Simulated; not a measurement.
# CH₄GaNOS: reading failed and doubtful runs

Aim: try 3 inputs for CH₄GaNOS as typed, read how each ends, and find what has to change.

The runs use an electronic-structure code, Gaussian basis; the settings change from run to run.

### 1 The molecule

The geometry comes from an earlier relaxation with PBE0-D4 in a triple-zeta def2 set; it is a stationary point, not always the lowest conformer.

9 atoms, charge 0, spin multiplicity 1.

Atoms are counted from 1 here; the program's logs count them from 0.

Bond lengths: N1–C2 1.500 Å, N1–Ga5 2.103 Å, N1–H6 1.018 Å, N1–H7 1.018 Å, C2–O3 1.192 Å, C2–S4 1.729 Å, S4–Ga5 2.335 Å, Ga5–H8 1.562 Å, Ga5–H9 1.563 Å. Angles: C2–N1–Ga5 95.7°, C2–N1–H6 108.1°, C2–N1–H7 109.0°, Ga5–N1–H6 111.8°, Ga5–N1–H7 124.0°, H6–N1–H7 106.9°, N1–C2–O3 120.4°, N1–C2–S4 108.8°, O3–C2–S4 130.8°, C2–S4–Ga5 81.9°, N1–Ga5–S4 72.4°, N1–Ga5–H8 107.4°, N1–Ga5–H9 107.0°, S4–Ga5–H8 113.5°, S4–Ga5–H9 114.7°, H8–Ga5–H9 126.9°.

### 2 Try 1

Contents of in.yaml:

```yaml
crystal:
  periodic: [false, false, false]
  atoms:
    - {symbol: N, position_ang: [0.761423, 0.282165, 0.150601]}
    - {symbol: C, position_ang: [0.582572, -0.475202, -1.131266]}
    - {symbol: O, position_ang: [1.531009, -0.806169, -1.773098]}
    - {symbol: S, position_ang: [-1.106619, -0.737330, -1.392117]}
    - {symbol: Ga, position_ang: [-1.232993, 0.088406, 0.788752]}
    - {symbol: H, position_ang: [0.992232, 1.246072, -0.081452]}
    - {symbol: H, position_ang: [1.558933, -0.100816, 0.653565]}
    - {symbol: H, position_ang: [-1.268558, -1.030334, 1.877804]}
    - {symbol: H, position_ang: [-1.817999, 1.533208, 0.907202]}
basis:
  gaussian: {orbitals: cc-pVDZ, fitting: {mean_field: cc-pVTZ-jkfit}, point_charges: [{charge: 0.50, position_ang: [5.335, 0.183, -0.132]}]}
total_charge: 1
magnetization: {spin_polarized: true, initial_magnetization: 1}
hamiltonian: {xc: {name: wB97M-V}, dispersion: d4}
correlation: {electrons: outside_noble_gas}
scf: {lower_state_search: full}
```

The run is started by

```sh
dft run in.yaml --threads 4 --pin off --events-out ev --progress --plain --max-ram 10444MiB
```

The log of the run:

```text
Error: invalid value for `hamiltonian.dispersion`: no damping is tabulated for this functional; type it, or the functional that lends it
```

Wall time 0.05 s (4 threads of INTEL XEON PLATINUM 8581C at 2.30GHz, shared host).

**Diagnosis.** Refused before any calculation. The dispersion term doesn't go with the functional. It also asks for charge 1 and multiplicity 2, another species or state than the molecule above. To mend it, leave the dispersion key out, since this functional holds its own nonlocal correlation, and remove the point charge, and set charge and spin to those of the species named.

### 3 Try 2

Contents of in.yaml:

```yaml
crystal:
  periodic: [false, false, false]
  atoms:
    - {symbol: N, position_ang: [0.761423, 0.282165, 0.150601]}
    - {symbol: C, position_ang: [0.582572, -0.475202, -1.131266]}
    - {symbol: O, position_ang: [1.531009, -0.806169, -1.773098]}
    - {symbol: S, position_ang: [-1.106619, -0.737330, -1.392117]}
    - {symbol: Ga, position_ang: [-1.232993, 0.088406, 0.788752]}
    - {symbol: H, position_ang: [0.992232, 1.246072, -0.081452]}
    - {symbol: H, position_ang: [1.558933, -0.100816, 0.653565]}
    - {symbol: H, position_ang: [-1.268558, -1.030334, 1.877804]}
    - {symbol: H, position_ang: [-1.817999, 1.533208, 0.907202]}
basis:
  gaussian: {orbitals: aug-cc-pVDZ}
total_charge: 1
magnetization: {spin_polarized: true, initial_magnetization: 1}
hamiltonian: {xc: {name: HF}, dispersion: rvv10}
output: {forces: true}
```

The command is unchanged.

The log of the run:

```text
Error: inconsistent input (hamiltonian.dispersion, hamiltonian.xc): `dispersion: rvv10` has no transferable b for PBE exchange — Sabatini et al. (2013) fitted b=6.3 to rPW86, and the PBE refits of Peng & Perdew (2017) are task-dependent (b=6.6 S22 / b=10.0 layered). Use `xc: {exchange: rpw86, correlation: pbe}` for the original rVV10 or `xc: r2scan` for the r²SCAN+rVV10 pairing
```

It took 0.05 s on 4 threads of INTEL XEON PLATINUM 8581C at 2.30GHz, shared host.

Diagnosis: The program refused the input. The dispersion term doesn't go with the functional. It also asks for charge 1 and multiplicity 2, another species or state than the molecule above. To mend it, leave the dispersion key out, or pick one that has parameters for this functional, and set charge and spin to those of the species named.

### 4 Try 3

Contents of in.yaml:

```yaml
crystal:
  periodic: [false, false, false]
  atoms:
    - {symbol: N, position_ang: [0.703440, 0.273564, 0.423498]}
    - {symbol: C, position_ang: [0.678614, -0.389842, -1.085725]}
    - {symbol: O, position_ang: [1.684746, -1.032380, -1.666759]}
    - {symbol: S, position_ang: [-1.106706, -0.717386, -1.282605]}
    - {symbol: Ga, position_ang: [-1.366651, 0.170585, 0.834653]}
    - {symbol: H, position_ang: [1.023818, 1.216454, -0.095172]}
    - {symbol: H, position_ang: [1.508678, -0.112846, 0.587324]}
    - {symbol: H, position_ang: [-1.278423, -0.926098, 1.870036]}
    - {symbol: H, position_ang: [-1.910873, 1.324296, 1.065855]}
basis:
  gaussian: {orbitals: cc-pVTZ}
total_charge: -3
magnetization: {spin_polarized: true, initial_magnetization: 1}
hamiltonian: {xc: {name: CAM-B3LYP}, dispersion: d4}
output: {forces: true}
```

The command is unchanged.

The log of the run (excerpt; [...] marks lines left out):

```text
Functional definition: CAM-B3LYP
  name "CAM-B3LYP"
  cite "Yanai, Tew & Handy, Chem. Phys. Lett. 393, 51 (2004) doi:10.1016/j.cplett.2004.06.011"
  cite "Iikura, Tsuneda, Yanai & Hirao, J. Chem. Phys. 115, 3540 (2001) doi:10.1063/1.1383587"
  cite "Becke, Phys. Rev. A 38, 3098 (1988) doi:10.1103/PhysRevA.38.3098"
  cite "Lee, Yang & Parr, Phys. Rev. B 37, 785 (1988) doi:10.1103/PhysRevB.37.785"
  cite "Vosko, Wilk & Nusair, Can. J. Phys. 58, 1200 (1980) doi:10.1139/p80-159"
[...]
  # Exact exchange under (alpha + beta erf(omega r))/r, Becke's under what is left of 1/r.
[...]
1422 factors; their error is unknown
313 factors; integrals over basis functions are off by at most 7.1e-6 eV
[...]
mean field -67840.68065703 eV, -2493.0990300809 hartree, gradient 6.8e-6 eV, S^2 1.644659; 18 other end points of the search recorded, 0 dependent functions left out
[...]
Total energy: -67841.01987456 eV, -2493.1114960954 hartree
Atom 0 at     0.703440     0.273564     0.423498 Å, force    -3.594502     3.357079    -5.466628 eV/Å
Atom 1 at     0.678614    -0.389842    -1.085725 Å, force     0.474456     0.434131    -1.371774 eV/Å
Atom 2 at     1.684746    -1.032380    -1.666759 Å, force    -1.701571     0.499090     1.804939 eV/Å
Atom 3 at    -1.106706    -0.717386    -1.282605 Å, force    -0.236003    -0.776842    -0.725887 eV/Å
Atom 4 at    -1.366651     0.170585     0.834653 Å, force     1.899733    -4.979019    -0.612157 eV/Å
Atom 5 at     1.023818     1.216454    -0.095172 Å, force    -0.443330    -0.571734     1.785883 eV/Å
Atom 6 at     1.508678    -0.112846     0.587324 Å, force     6.222424    -2.734633     2.909423 eV/Å
Atom 7 at    -1.278423    -0.926098     1.870036 Å, force    -0.176058    -0.895654     0.836656 eV/Å
Atom 8 at    -1.910873     1.324296     1.065855 Å, force    -2.445148     5.667582     0.839546 eV/Å
Dipole moment:     0.523552    -0.254917    -0.580528 e Å
```

Wall time 49 s (4 threads of INTEL XEON PLATINUM 8581C at 2.30GHz, shared host); peak memory 1.6 GiB.

What is wrong: The run converged, but a converged run isn't a right one. The charge is far from anything that the molecule holds. The typed spin has to follow the charge. Its coordinates are also moved off the relaxed structure (shortest distance 0.91 Å, against 1.02 Å), and have to be restored too. It asks for charge -3; the species has 0. Its energy belongs to another ion. Cure: type the charge that the molecule really has.

### 5 How the tries ended

| try | level | ended | cause | time |
| --- | --- | --- | --- | --- |
| 1 | wB97M-V/cc-pVDZ | refused | the dispersion term doesn't go with the functional | 0.05 s |
| 2 | HF/aug-cc-pVDZ | refused | the dispersion term doesn't go with the functional | 0.05 s |
| 3 | CAM-B3LYP/cc-pVTZ | converged | the charge is far from anything that the molecule holds | 49 s |

**Reading.** 2 refused, 1 converged. A refusal costs next to no computing time. The dangerous case is the input that converges on a wrong geometry, charge, spin, basis or grid: often only a look at the input shows it.

A small anion of this charge may not be bound in the gas phase; the finite basis can hold electrons that would leave.

Hardware used for the timed run behind this: 4 threads of Intel Xeon Platinum 8581C. The machine was shared, and the program was a development build.
